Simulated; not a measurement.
# SnO2: a trial structure relaxed, part 2 of 2

Aim: relax a trial structure of SnO2 and see where it ends.

DFT PBE+D3(BJ), scalar-relativistic, plane waves, PAW.

## (4) Full relaxation

The end of the coarse run is made exact in the group found at a tolerance of 0.06 Å and reduced to its primitive cell.

The input, input.yaml:

```yaml
crystal:
  lattice:
    - [3.0238116443, 0.0, 0.0]
    - [0.0, 4.3485173313, 0.0]
    - [0.0, 0.0, 5.8997361482]
  atoms:
    - { symbol: Sn, position: [0.5, 0.5, 0.0] }
    - { symbol: O, position: [0.0, 0.5, 0.7728406386] }
    - { symbol: O, position: [0.0, 0.5, 0.2271593614] }
basis:
  ecutwfc: 420
kpoints:
  mp_grid: { grid: [10, 6, 6] }
hamiltonian:
  xc: pbe
  dispersion: d3bj
scf:
  occupations: { method: gaussian, width: 0.02 }
output:
  forces: true
  stress: true
  eigenvalues: true
  write_density: true
  write_potential: true
  elf: true
  volumetric_format: npy
relax:
  adjacent_minimum: "off"
  f_tol: 0.01
  max_steps: 80
  cell: { stress_tol: 0.05 }
```

Started as:

```sh
$ dft run input.yaml --threads 1 --pin off --max-ram 2048MiB --backend cpu --events-out ev --progress --plain --runs-dir out
```

What it wrote:

```text
Warning: RAYON_NUM_THREADS=1 ignored (pool sized by the plan → 1); use --threads N
[... 9 set-up lines as earlier in the session ...]
Crystal: 3 atoms, lattice volume = 77.576 Å³
Basis set: ecut = 420 eV, 1487 PW (Γ), exchange–correlation on 48×60×80 points (8 copies of the dense FFT grid, shifted against one another)
Bands: 17, of which v1, the nominal top of the filled ones, is band 13 counted from 1 (12 counted from 0)
[... 1 set-up line as earlier in the session ...]
Space group: Pmmm (ITA 47), of the structure as read, at distance tolerance 4.3e-5 Å
k-points: 96 of 360
[... 8 set-up lines as earlier in the session ...]
SCF iter   1: F=—  HF=-7156.712147 eV  |F-HF|=—  |Δ(HF+E_count)|=         —  Δρ=3.18e-3  dr2=6.29e-3  ethr=1.77e-3  ⟨swp⟩=6.2  Hψ=9618  notcnv=0
preconditioner: auto → none  [insulator: Δε(μ)=1.040 eV  Ē_g=17.398 eV  σ=0.020 eV  W_gap=1.00  n_scr=12 (ndim 8)  ℏωp=21.5 eV  f_vac=0.365  D(μ)=0.00/eV (n_scr^D=0)  ε∞_Penn≈2.5]
SCF iter   2: F=—  HF=-7156.717893 eV  |F-HF|=—  |Δ(HF+E_count)|=   5.75e-3  Δρ=1.40e-3  dr2=1.05e-3  ethr=2.42e-5  ⟨swp⟩=3.0  Hψ=3731  notcnv=0
SCF iter   3: F=—  HF=-7156.719787 eV  |F-HF|=—  |Δ(HF+E_count)|=   1.89e-3  Δρ=3.89e-4  dr2=1.36e-4  ethr=4.03e-6  ⟨swp⟩=2.6  Hψ=2698  notcnv=0
SCF iter   4: F=—  HF=-7156.719868 eV  |F-HF|=—  |Δ(HF+E_count)|=   8.08e-5  Δρ=3.66e-4  dr2=1.06e-4  ethr=5.22e-7  ⟨swp⟩=2.1  Hψ=2712  notcnv=0
SCF iter   5: F=—  HF=-7156.719848 eV  |F-HF|=—  |Δ(HF+E_count)|=   1.91e-5  Δρ=5.76e-5  dr2=1.79e-6  ethr=4.09e-7  ⟨swp⟩=2.0  Hψ=2135  notcnv=0
SCF iter   6: F=—  HF=-7156.719741 eV  |F-HF|=—  |Δ(HF+E_count)|=   1.08e-4  Δρ=1.41e-5  dr2=1.16e-7  ethr=6.87e-9  ⟨swp⟩=2.1  Hψ=2481  notcnv=0
SCF iter   7: F=-7156.719741 eV  HF=-7156.719741 eV  |F-HF|=3.69e-9  |Δ(HF+E_count)|=   3.20e-8  Δρ=4.91e-6  dr2=1.19e-8  ethr=3.85e-10  ⟨swp⟩=10.2  Hψ=11870  notcnv=0
SCF 1 converged in 7 iterations: F = -7156.719741 eV  dr2 = 1.19e-8
relax step   1: F+E_penalty+E_count = -7156.71974085 eV  Δ(F+E_penalty+E_count) = +0.000e0 eV  max|allowed force component| = 7.714e-4 eV/Å  Δτ_max = 0.0000 Å  P = +0.098 GPa  Ω = 77.576 Å³  (7 SCF iters, dr2 threshold 1.00e-7 eV, accepted)
[... from here on, the SCF cycles and remarks between the steps are left out ...]
relax step   2: F+E_penalty+E_count = -7156.71963315 eV  Δ(F+E_penalty+E_count) = +1.077e-4 eV  max|allowed force component| = 7.664e-3 eV/Å  Δτ_max = 0.0013 Å  P = +0.079 GPa  Ω = 78.314 Å³  energy of the carried Pulay correction = -1.800e-3 eV  (5 SCF iters, dr2 threshold 3.00e-7 eV, accepted)
relax step   3: F+E_penalty+E_count = -7156.71652694 eV  Δ(F+E_penalty+E_count) = +3.106e-3 eV  max|allowed force component| = 3.487e-2 eV/Å  Δτ_max = 0.0007 Å  P = -0.055 GPa  Ω = 80.084 Å³  energy of the carried Pulay correction = -5.997e-3 eV  (6 SCF iters, dr2 threshold 1.76e-7 eV, accepted)
relax step   4: F+E_penalty+E_count = -7156.71775412 eV  Δ(F+E_penalty+E_count) = -1.227e-3 eV  max|allowed force component| = 2.623e-3 eV/Å  Δτ_max = 0.0042 Å  P = -0.011 GPa  Ω = 79.650 Å³  energy of the carried Pulay correction = -4.999e-3 eV  (5 SCF iters, dr2 threshold 1.71e-7 eV, accepted)
relax step   5: F+E_penalty+E_count = -7156.72448331 eV  Δ(F+E_penalty+E_count) = -6.729e-3 eV  max|allowed force component| = 2.726e-3 eV/Å  Δτ_max = 0.0000 Å  P = +0.114 GPa  Ω = 79.650 Å³  stress off target by 2.63e-1 GPa  SCF on the basis re-selected at this cell (its energy is not comparable with the rows above)  (6 SCF iters)
relax step   6: F+E_penalty+E_count = -7156.72263653 eV  Δ(F+E_penalty+E_count) = +1.847e-3 eV  max|allowed force component| = 1.850e-2 eV/Å  Δτ_max = 0.0022 Å  P = -0.044 GPa  Ω = 81.001 Å³  energy of the carried Pulay correction = -3.149e-3 eV  (5 SCF iters, dr2 threshold 1.73e-7 eV, accepted)
relax step   7: F+E_penalty+E_count = -7156.72144270 eV  Δ(F+E_penalty+E_count) = +1.194e-3 eV  max|allowed force component| = 2.761e-3 eV/Å  Δτ_max = 0.0005 Å  P = -0.012 GPa  Ω = 81.602 Å³  energy of the carried Pulay correction = -4.545e-3 eV  (5 SCF iters, dr2 threshold 3.70e-8 eV, accepted)
relax step   8: F+E_penalty+E_count = -7156.72709421 eV  Δ(F+E_penalty+E_count) = -5.652e-3 eV  max|allowed force component| = 3.153e-3 eV/Å  Δτ_max = 0.0000 Å  P = +0.094 GPa  Ω = 81.602 Å³  stress off target by 1.93e-1 GPa  SCF on the basis re-selected at this cell (its energy is not comparable with the rows above)  (7 SCF iters)
relax step   9: F+E_penalty+E_count = -7156.72508789 eV  Δ(F+E_penalty+E_count) = +2.006e-3 eV  max|allowed force component| = 3.515e-4 eV/Å  Δτ_max = 0.0021 Å  P = +0.050 GPa  Ω = 82.861 Å³  energy of the carried Pulay correction = -3.006e-3 eV  (6 SCF iters, dr2 threshold 9.31e-8 eV, accepted)
relax step  10: F+E_penalty+E_count = -7156.72276095 eV  Δ(F+E_penalty+E_count) = +2.327e-3 eV  max|allowed force component| = 1.079e-3 eV/Å  Δτ_max = 0.0031 Å  P = -0.001 GPa  Ω = 83.855 Å³  energy of the carried Pulay correction = -5.534e-3 eV  (6 SCF iters, dr2 threshold 1.50e-8 eV, accepted)
relax step  11: F+E_penalty+E_count = -7156.72909808 eV  Δ(F+E_penalty+E_count) = -6.337e-3 eV  max|allowed force component| = 5.329e-4 eV/Å  Δτ_max = 0.0000 Å  P = +0.054 GPa  Ω = 83.855 Å³  stress off target by 1.36e-1 GPa  SCF on the basis re-selected at this cell (its energy is not comparable with the rows above)  (7 SCF iters)
relax step  12: F+E_penalty+E_count = -7156.72696840 eV  Δ(F+E_penalty+E_count) = +2.130e-3 eV  max|allowed force component| = 2.326e-5 eV/Å  Δτ_max = 0.0046 Å  P = +0.036 GPa  Ω = 85.014 Å³  energy of the carried Pulay correction = -2.747e-3 eV  (6 SCF iters, dr2 threshold 4.65e-8 eV, accepted)
relax step  13: F+E_penalty+E_count = -7156.72382501 eV  Δ(F+E_penalty+E_count) = +3.143e-3 eV  max|allowed force component| = 7.118e-3 eV/Å  Δτ_max = 0.0051 Å  P = -0.005 GPa  Ω = 86.295 Å³  energy of the carried Pulay correction = -6.090e-3 eV  (6 SCF iters, dr2 threshold 1.31e-8 eV, accepted)
relax step  14: F+E_penalty+E_count = -7156.73055568 eV  Δ(F+E_penalty+E_count) = -6.731e-3 eV  max|allowed force component| = 6.420e-3 eV/Å  Δτ_max = 0.0000 Å  P = +0.022 GPa  Ω = 86.295 Å³  stress off target by 9.85e-2 GPa  SCF on the basis re-selected at this cell (its energy is not comparable with the rows above)  (7 SCF iters)
relax step  15: F+E_penalty+E_count = -7156.72912292 eV  Δ(F+E_penalty+E_count) = +1.433e-3 eV  max|allowed force component| = 2.893e-3 eV/Å  Δτ_max = 0.0005 Å  P = +0.036 GPa  Ω = 87.081 Å³  energy of the carried Pulay correction = -1.795e-3 eV  (6 SCF iters, dr2 threshold 2.42e-8 eV, accepted)
relax step  16: F+E_penalty+E_count = -7156.72738275 eV  Δ(F+E_penalty+E_count) = +1.740e-3 eV  max|allowed force component| = 7.694e-3 eV/Å  Δτ_max = 0.0020 Å  P = +0.003 GPa  Ω = 87.833 Å³  energy of the carried Pulay correction = -3.603e-3 eV  (8 SCF iters, accepted)
relax step  17: F+E_penalty+E_count = -7156.72734434 eV  Δ(F+E_penalty+E_count) = +3.841e-5 eV  max|allowed force component| = 3.577e-3 eV/Å  Δτ_max = 0.0007 Å  P = -0.011 GPa  Ω = 87.853 Å³  energy of the carried Pulay correction = -3.654e-3 eV  (5 SCF iters, dr2 threshold 7.10e-9 eV, accepted)
relax step  18: F+E_penalty+E_count = -7156.73129399 eV  Δ(F+E_penalty+E_count) = -3.950e-3 eV  max|allowed force component| = 3.807e-3 eV/Å  Δτ_max = 0.0000 Å  P = +0.006 GPa  Ω = 87.853 Å³  stress off target by 7.37e-2 GPa  SCF on the basis re-selected at this cell (its energy is not comparable with the rows above)  (7 SCF iters)
relax step  19: F+E_penalty+E_count = -7156.72997397 eV  Δ(F+E_penalty+E_count) = +1.320e-3 eV  max|allowed force component| = 5.903e-4 eV/Å  Δτ_max = 0.0008 Å  P = +0.011 GPa  Ω = 88.544 Å³  energy of the carried Pulay correction = -1.537e-3 eV  (6 SCF iters, dr2 threshold 1.36e-8 eV, accepted)
relax step  20: F+E_penalty+E_count = -7156.72853840 eV  Δ(F+E_penalty+E_count) = +1.436e-3 eV  max|allowed force component| = 8.336e-4 eV/Å  Δτ_max = 0.0016 Å  P = -0.002 GPa  Ω = 89.179 Å³  energy of the carried Pulay correction = -3.024e-3 eV  (7 SCF iters, accepted)
relax step  21: F+E_penalty+E_count = -7156.73175934 eV  Δ(F+E_penalty+E_count) = -3.221e-3 eV  max|allowed force component| = 1.071e-3 eV/Å  Δτ_max = 0.0000 Å  P = +0.010 GPa  Ω = 89.179 Å³  stress off target by 5.34e-2 GPa  SCF on the basis re-selected at this cell (its energy is not comparable with the rows above)  (6 SCF iters)
relax step  22: F+E_penalty+E_count = -7156.72990846 eV  Δ(F+E_penalty+E_count) = +1.851e-3 eV  max|allowed force component| = 5.863e-4 eV/Å  Δτ_max = 0.0019 Å  P = -0.025 GPa  Ω = 90.089 Å³  energy of the carried Pulay correction = -1.920e-3 eV  (6 SCF iters, dr2 threshold 7.12e-9 eV, accepted)
relax step  23: F+E_penalty+E_count = -7156.73072819 eV  Δ(F+E_penalty+E_count) = -8.197e-4 eV  max|allowed force component| = 2.488e-3 eV/Å  Δτ_max = 0.0022 Å  P = +0.006 GPa  Ω = 89.712 Å³  energy of the carried Pulay correction = -1.130e-3 eV  (7 SCF iters, accepted)
relax step  24: F+E_penalty+E_count = -7156.73190779 eV  Δ(F+E_penalty+E_count) = -1.180e-3 eV  max|allowed force component| = 2.425e-3 eV/Å  Δτ_max = 0.0000 Å  P = +0.026 GPa  Ω = 89.712 Å³  stress off target by 4.41e-2 GPa  SCF on the basis re-selected at this cell (its energy is not comparable with the rows above)  (6 SCF iters)
basis re-selected at this cell: Δ(F+E_penalty+E_count) = -1.180e-3 eV, ΔP = +0.021 GPa vs the last step (what re-selecting the basis moved, of the pressure what is left beyond the Pulay correction that the steps carried, after the strain that the cell walked since its last selection, with what the two solves' SCF thresholds leave and, on support functions, any second-order correction that the steps lacked; it is no measure of the basis error at this ecutwfc). This SCF's stress stands 4.41e-2 GPa from its target on what of the cell is left free (relax.cell.stress_tol is 5.00e-2 GPa) and its largest allowed force component is 2.43e-3 eV/Å (relax.f_tol is 1.00e-2 eV/Å): within both
WARN: The input density's exchange-correlation potential varies sharply where the density is thin. Do not read a vacuum level from v_tot or v_xc, or from such a field of the output density. On a cell that repeats whose density bears no net charge and no dipole along the vacuum's axis use v_es (v_loc + v_h of the components); under efield.dipole_correction with no amplitude use v_es + v_field, which holds any external_charges[].barrier, or the levels of the report's work_function block, which leave it out; under a non-zero efield.amplitude the vacuum is tilted and has no level; on a cell that repeats and bears such a dipole with no correction it is tilted too, and efield.dipole_correction with no amplitude gives each side of its ramp a level where efield: is served; in a cell that repeats whose density bears a net charge (total_charge, or a fill off its count) it is curved and has none; of a slab under crystal.periodic whose density bears no net charge use v_es, which has a level on each side, short of where the two are joined; of another it falls or rises all the way out and has none; of a slab beside external_charges read slab_vacuum_level instead, which it has where they leave it neutral. The grid or the basis barely resolves most such structure, and the values can differ between equally converged runs; as a rule a tighter scf.convergence.dr2_threshold does not remove it. Where the density itself ripples (under the LDA too) a higher basis.ecutwfc lessens it. The files hold the spikes' plane waves up to the density's cutoff. Files: v_tot and the like, and their columns of v_z.tsv (output.write_potential); v_xc and the like, and their columns of v_comp_z.tsv (output.write_potential_components); where files of the output density stand in their place, no point of their own thin density is over the threshold below, and this is of outcome.potential() and, of a run that writes arrays (npy), the arrays of these names. Measured: with its Gaussian average of σ = 0.25 Å subtracted twice, the exchange-correlation potential is over 0.1 eV at 1094 of the grid points where the equally averaged density (valence and model cores) is under 1e-3 e/Å³, and 1.88 eV at the most among them, at an averaged density of 4.0e-4 e/Å³. See output.write_potential in the manual, Limitations
SCF converged after 6 iterations
Free energy (F): -7156.731908 eV
Harris-Foulkes:  -7156.731908 eV  (|F-HF|=9.09e-13)
Internal energy: -7156.731908 eV  (E = F + TS)
E sigma→0 (E₀):  -7156.731908 eV
Fermi energy:    0.669086 eV
--- Per-component energies (eV) ---
  E_band       = -301.296441
  E_kinetic    = 533.360186
  E_local      = -3371.767648  (includes V_loc(G=0)·N_el)
  E_nonlocal   = 65.930234
  E_hartree    = 1593.701730
  E_xc         = -526.304344
  E_vxc        = -279.711604  (∫ρ·V_xc dr)
  E_paw        = -4458.584425  (= ΣΔE_a)
  E_vpaw       = -436.515713  (= ΣTr[D̂ρ^β])
  E_aug_tail   = 0.004700  (compensation charges beyond the density's cutoff)
  E_ewald      = -992.839413
  E_disp       = -0.232928  (pairwise vdW)
  E_smearing   = -0.000000  (= −TS)
  E_closure    = -0.000000  (closes the sum)
  Σ components = -7156.731908   (vs F -7156.731908, Δ=0.00e0)
--- Forces (eV/Å), atoms counted from 1 ---
  atom   1  Sn     0.00000000     0.00000000    -0.00000000
  atom   2  O      0.00000000     0.00000000    -0.00242549
  atom   3  O     -0.00000000     0.00000000     0.00242549
  max |Σ_I F_I| component: 2.52e-29 eV/Å
--- Stress (GPa, compression-positive) ---
        0.017398       0.000000       0.000000
        0.000000       0.044118       0.000000
        0.000000       0.000000       0.017823
  P = ⅓ Tr σ = 0.0264 GPa (0.264 kbar)
--- Band table (eV; the first three rows and the last of 96) ---
  k-point 0: bands = ["-21.3083", "-20.5600", "-20.4866", "-20.4026", "-20.3957", "-17.1218", "-16.5815", "-4.8912", "-2.7764", "-2.2806", "-0.9638", "-0.7807", "-0.5476", "1.3146", "4.7091", "6.3977", "6.8053"]
  k-point 1: bands = ["-21.3079", "-20.5600", "-20.4866", "-20.4026", "-20.3957", "-17.1157", "-16.5906", "-4.8452", "-2.7652", "-2.2761", "-0.9843", "-0.9182", "-0.5548", "1.4335", "4.7176", "6.0510", "6.9312"]
  k-point 2: bands = ["-21.3072", "-20.5600", "-20.4866", "-20.4025", "-20.3957", "-17.1028", "-16.6091", "-4.7474", "-2.7417", "-2.2667", "-1.1718", "-1.0256", "-0.5690", "1.6526", "4.7347", "5.5832", "7.0780"]
  k-point 95: bands = ["-21.3316", "-20.7151", "-20.6402", "-20.5328", "-20.1036", "-16.9550", "-14.7215", "-6.6728", "-4.0843", "-3.1218", "-1.2209", "-0.8935", "-0.3740", "2.8140", "4.1906", "8.5570", "8.6870"]
--- Relaxed structure (17 steps of the walk, 17 accepted, 7 SCFs on fresh bases) ---
  F+E_penalty+E_count = -7156.73190779 eV   max|allowed force component| = 2.425e-3 eV/Å   (the final SCF, on the basis selected at the relaxed cell)
  cell:  # Å, volume = 89.7115 Å³
    - [3.023272476521237, 0.0, 0.0]
    - [0.0, 4.964674557629912, 0.0]
    - [0.0, 0.0, 5.976956678828362]
  atoms:
    - { symbol: Sn, position: [0.49999999999999994, 0.49999999999999994, 1.8377129845311688e-20] }
    - { symbol: O, position: [1.063962928868968e-85, 0.49999999999999994, 0.7757235404775662] }
    - { symbol: O, position: [1.063962928868968e-85, 0.49999999999999994, 0.22427645952243389] }
```

It took 3.2 min on 1 thread of Arm Neoverse V2, shared host; peak memory 0.52 GiB.

The steps of the relaxation:

| step | energy from step 1 (eV/cell) | largest force component (eV/Å) | pressure (GPa) | volume (Å³) |
| --- | --- | --- | --- | --- |
| 1 | 0.0000 | 0.0008 | 0.10 | 77.58 |
| 2 | 0.0001 | 0.0077 | 0.08 | 78.31 |
| 3 | 0.0032 | 0.0349 | -0.06 | 80.08 |
| 4 | 0.0020 | 0.0026 | -0.01 | 79.65 |
| 5 | -0.0047 | 0.0027 | 0.11 | 79.65 |
| 6 | -0.0029 | 0.0185 | -0.04 | 81.00 |
| 7 | -0.0017 | 0.0028 | -0.01 | 81.60 |
| 8 | -0.0074 | 0.0032 | 0.09 | 81.60 |
| 9 | -0.0053 | 0.0004 | 0.05 | 82.86 |
| 10 | -0.0030 | 0.0011 | 0.00 | 83.85 |
| 11 | -0.0094 | 0.0005 | 0.05 | 83.85 |
| 12 | -0.0072 | 0.0000 | 0.04 | 85.01 |
| 13 | -0.0041 | 0.0071 | 0.00 | 86.29 |
| 14 | -0.0108 | 0.0064 | 0.02 | 86.29 |
| 15 | -0.0094 | 0.0029 | 0.04 | 87.08 |
| 16 | -0.0076 | 0.0077 | 0.00 | 87.83 |
| 17 | -0.0076 | 0.0036 | -0.01 | 87.85 |
| 18 | -0.0116 | 0.0038 | 0.01 | 87.85 |
| 19 | -0.0102 | 0.0006 | 0.01 | 88.54 |
| 20 | -0.0088 | 0.0008 | 0.00 | 89.18 |
| 21 | -0.0120 | 0.0011 | 0.01 | 89.18 |
| 22 | -0.0102 | 0.0006 | -0.03 | 90.09 |
| 23 | -0.0110 | 0.0025 | 0.01 | 89.71 |
| 24 | -0.0122 | 0.0024 | 0.03 | 89.71 |

Step 1 is the start. Steps 5, 8, 11, 14, 18, 21, 24 each repeat the geometry before them on a plane-wave basis chosen anew, so the energy can jump there without any move. The walk judges its steps with a correction for the finite basis (Pulay term) that this column leaves out, so accepted steps can climb here and lower ones be refused.

|  | before | after | change |
| --- | --- | --- | --- |
| a (Å) | 3.024 | 3.023 | 0.0 % |
| b (Å) | 4.349 | 4.965 | +14.2 % |
| c (Å) | 5.900 | 5.977 | +1.3 % |
| volume (Å³/atom) | 25.86 | 29.90 | +15.6 % |
| shortest distance (Å) | 2.020 | 2.020 | 0.0 % |
| space group (0.01 Å) | Pmmm | Pmmm | same |

Forces and stress were held to the start's 8 operations: a distortion of lower symmetry was not tested.

Density in a lattice plane of the grid's cell (edges 3.02 and 5.98 Å, at 0.500 of the third edge), which holds Sn and O.

Values in e/Å³, 12 rows by 6 columns:
```
 0.76  0.67  2.05  5.39  2.05  0.67
 4.84  1.94  0.51  0.44  0.51  1.94
 6.99  2.49  0.30  0.10  0.30  2.49
 1.37  0.57  0.10  0.03  0.10  0.57
 0.13  0.08  0.02  0.01  0.02  0.08
 0.03  0.02  0.01  0.00  0.01  0.02
 0.13  0.08  0.02  0.01  0.02  0.08
 1.37  0.57  0.10  0.03  0.10  0.57
 6.99  2.49  0.30  0.10  0.30  2.49
 4.84  1.94  0.51  0.44  0.51  1.94
 0.76  0.67  2.05  5.39  2.05  0.67
 0.25  0.52  5.19 16.08  5.19  0.52
```
Columns run along the first of these edges and rows up along the second, over one cell in 6 and 12 even steps from the bottom left corner. Atoms in the plane (fractional): Sn at (0.50, 0.00), O at (0.00, 0.78), O at (0.00, 0.22).

ELF in the same plane.

Ten even steps from '0' (0.00) to '9' (0.85):
```
332210001223
775221112257
888532223588
468842124886
679851015897
999841014899
998630003689
775310001357
111000000011
000000000000
111000000011
775310001357
998630003689
999841014899
679851015897
468842124886
888532223588
775221112257
332210001223
112200000221
```
Columns run along the first of these edges and rows up along the second, over one cell in 12 and 20 even steps from the bottom left corner. Atoms in the plane (fractional): Sn at (0.50, 0.00), O at (0.00, 0.78), O at (0.00, 0.22).

Both are smooth fields of the valence electrons: close to the nuclei they are not physical.

Maxima of ELF outside the ion cores: 0.88 beside O, off the lines to its neighbours, 0.7 Å from O.

## (5) Relaxation repeated from the relaxed cell

The input, input.yaml:

```yaml
crystal:
  lattice:
    - [3.0232724765, 0.0, 0.0]
    - [0.0, 4.9646745576, 0.0]
    - [0.0, 0.0, 5.9769566788]
  atoms:
    - { symbol: Sn, position: [0.5, 0.5, 0.0] }
    - { symbol: O, position: [0.0, 0.5, 0.7757235405] }
    - { symbol: O, position: [0.0, 0.5, 0.2242764595] }
basis:
  ecutwfc: 420
kpoints:
  mp_grid: { grid: [10, 6, 6] }
hamiltonian:
  xc: pbe
  dispersion: d3bj
scf:
  occupations: { method: gaussian, width: 0.02 }
output:
  forces: true
  stress: true
  eigenvalues: true
relax:
  adjacent_minimum: "off"
  f_tol: 0.01
  max_steps: 80
  cell: { stress_tol: 0.05 }
```

Started as:

```sh
$ dft run input.yaml --threads 1 --pin off --max-ram 2048MiB --backend cpu --events-out ev --progress --plain --runs-dir out
```

What it wrote, shortened:

```text
Warning: RAYON_NUM_THREADS=1 ignored (pool sized by the plan → 1); use --threads N
[...]
[... 4 set-up lines as earlier in the session ...]
[...]
Crystal: 3 atoms, lattice volume = 89.712 Å³
[...]
--- Relaxed structure (1 steps of the walk, 1 accepted, 1 SCFs on fresh bases) ---
  F+E_penalty+E_count = -7156.73190779 eV   max|allowed force component| = 2.425e-3 eV/Å   (the final SCF, on the basis selected at the relaxed cell)
  cell:  # Å, volume = 89.7115 Å³
    - [3.0232724765, 0.0, 0.0]
    - [0.0, 4.9646745576, 0.0]
    - [0.0, 0.0, 5.9769566788]
  atoms:
    - { symbol: Sn, position: [0.5, 0.5000000000000001, 0.0] }
    - { symbol: O, position: [0.0, 0.5000000000000001, 0.7757235405000001] }
    - { symbol: O, position: [0.0, 0.5000000000000001, 0.22427645950000002] }
```

Wall time 17 s (1 thread of Arm Neoverse V2, shared host); peak memory 0.49 GiB.

Step by step:

```
step  energy from step 1 (eV/cell)  largest force component (eV/Å)  pressure (GPa)  volume (Å³)
   1                        0.0000                          0.0025            0.03        89.71
   2                        0.0000                          0.0024            0.03        89.71
```

Step 1 is the start. Step 2 repeats the geometry before it on a plane-wave basis chosen anew for that cell, so its energy need not be comparable with the rows above.

|  | before | after | change |
| --- | --- | --- | --- |
| a (Å) | 3.023 | 3.023 | 0.0 % |
| b (Å) | 4.965 | 4.965 | 0.0 % |
| c (Å) | 5.977 | 5.977 | 0.0 % |
| volume (Å³/atom) | 29.90 | 29.90 | 0.0 % |
| shortest distance (Å) | 2.020 | 2.020 | 0.0 % |
| space group (0.01 Å) | Pmmm | Pmmm | same |

The run keeps the 8 symmetry operations of the start, so it could not have lowered the symmetry.

## (6) Results

The summary covers parts 1 to 2. Changes of volume or cell count from the first structure of part 1.

| quantity | value |
| --- | --- |
| symmetry at the end (tolerance 0.02 Å) | space group Pmmm (No. 47) |
| conventional cell | a = 3.023 Å, b = 4.965 Å, c = 5.977 Å, α = 90.00°, β = 90.00°, γ = 90.00° |
| volume | 29.90 Å³/atom |
| energy over the elements (uncorrected; H, N, O, F and Cl as molecules), grey Sn | -0.75 eV/atom |
| gap on the mesh | 1.29 eV |

**Reading.** The space group Pmmm (No. 47) is kept, and the volume per atom grows by 87.7 % from the first guess. It lies below the elements, which doesn't yet make it stable: competing phases were not computed in this session. No finished test with a distortion of lower symmetry is shown, so the end may be a saddle point.
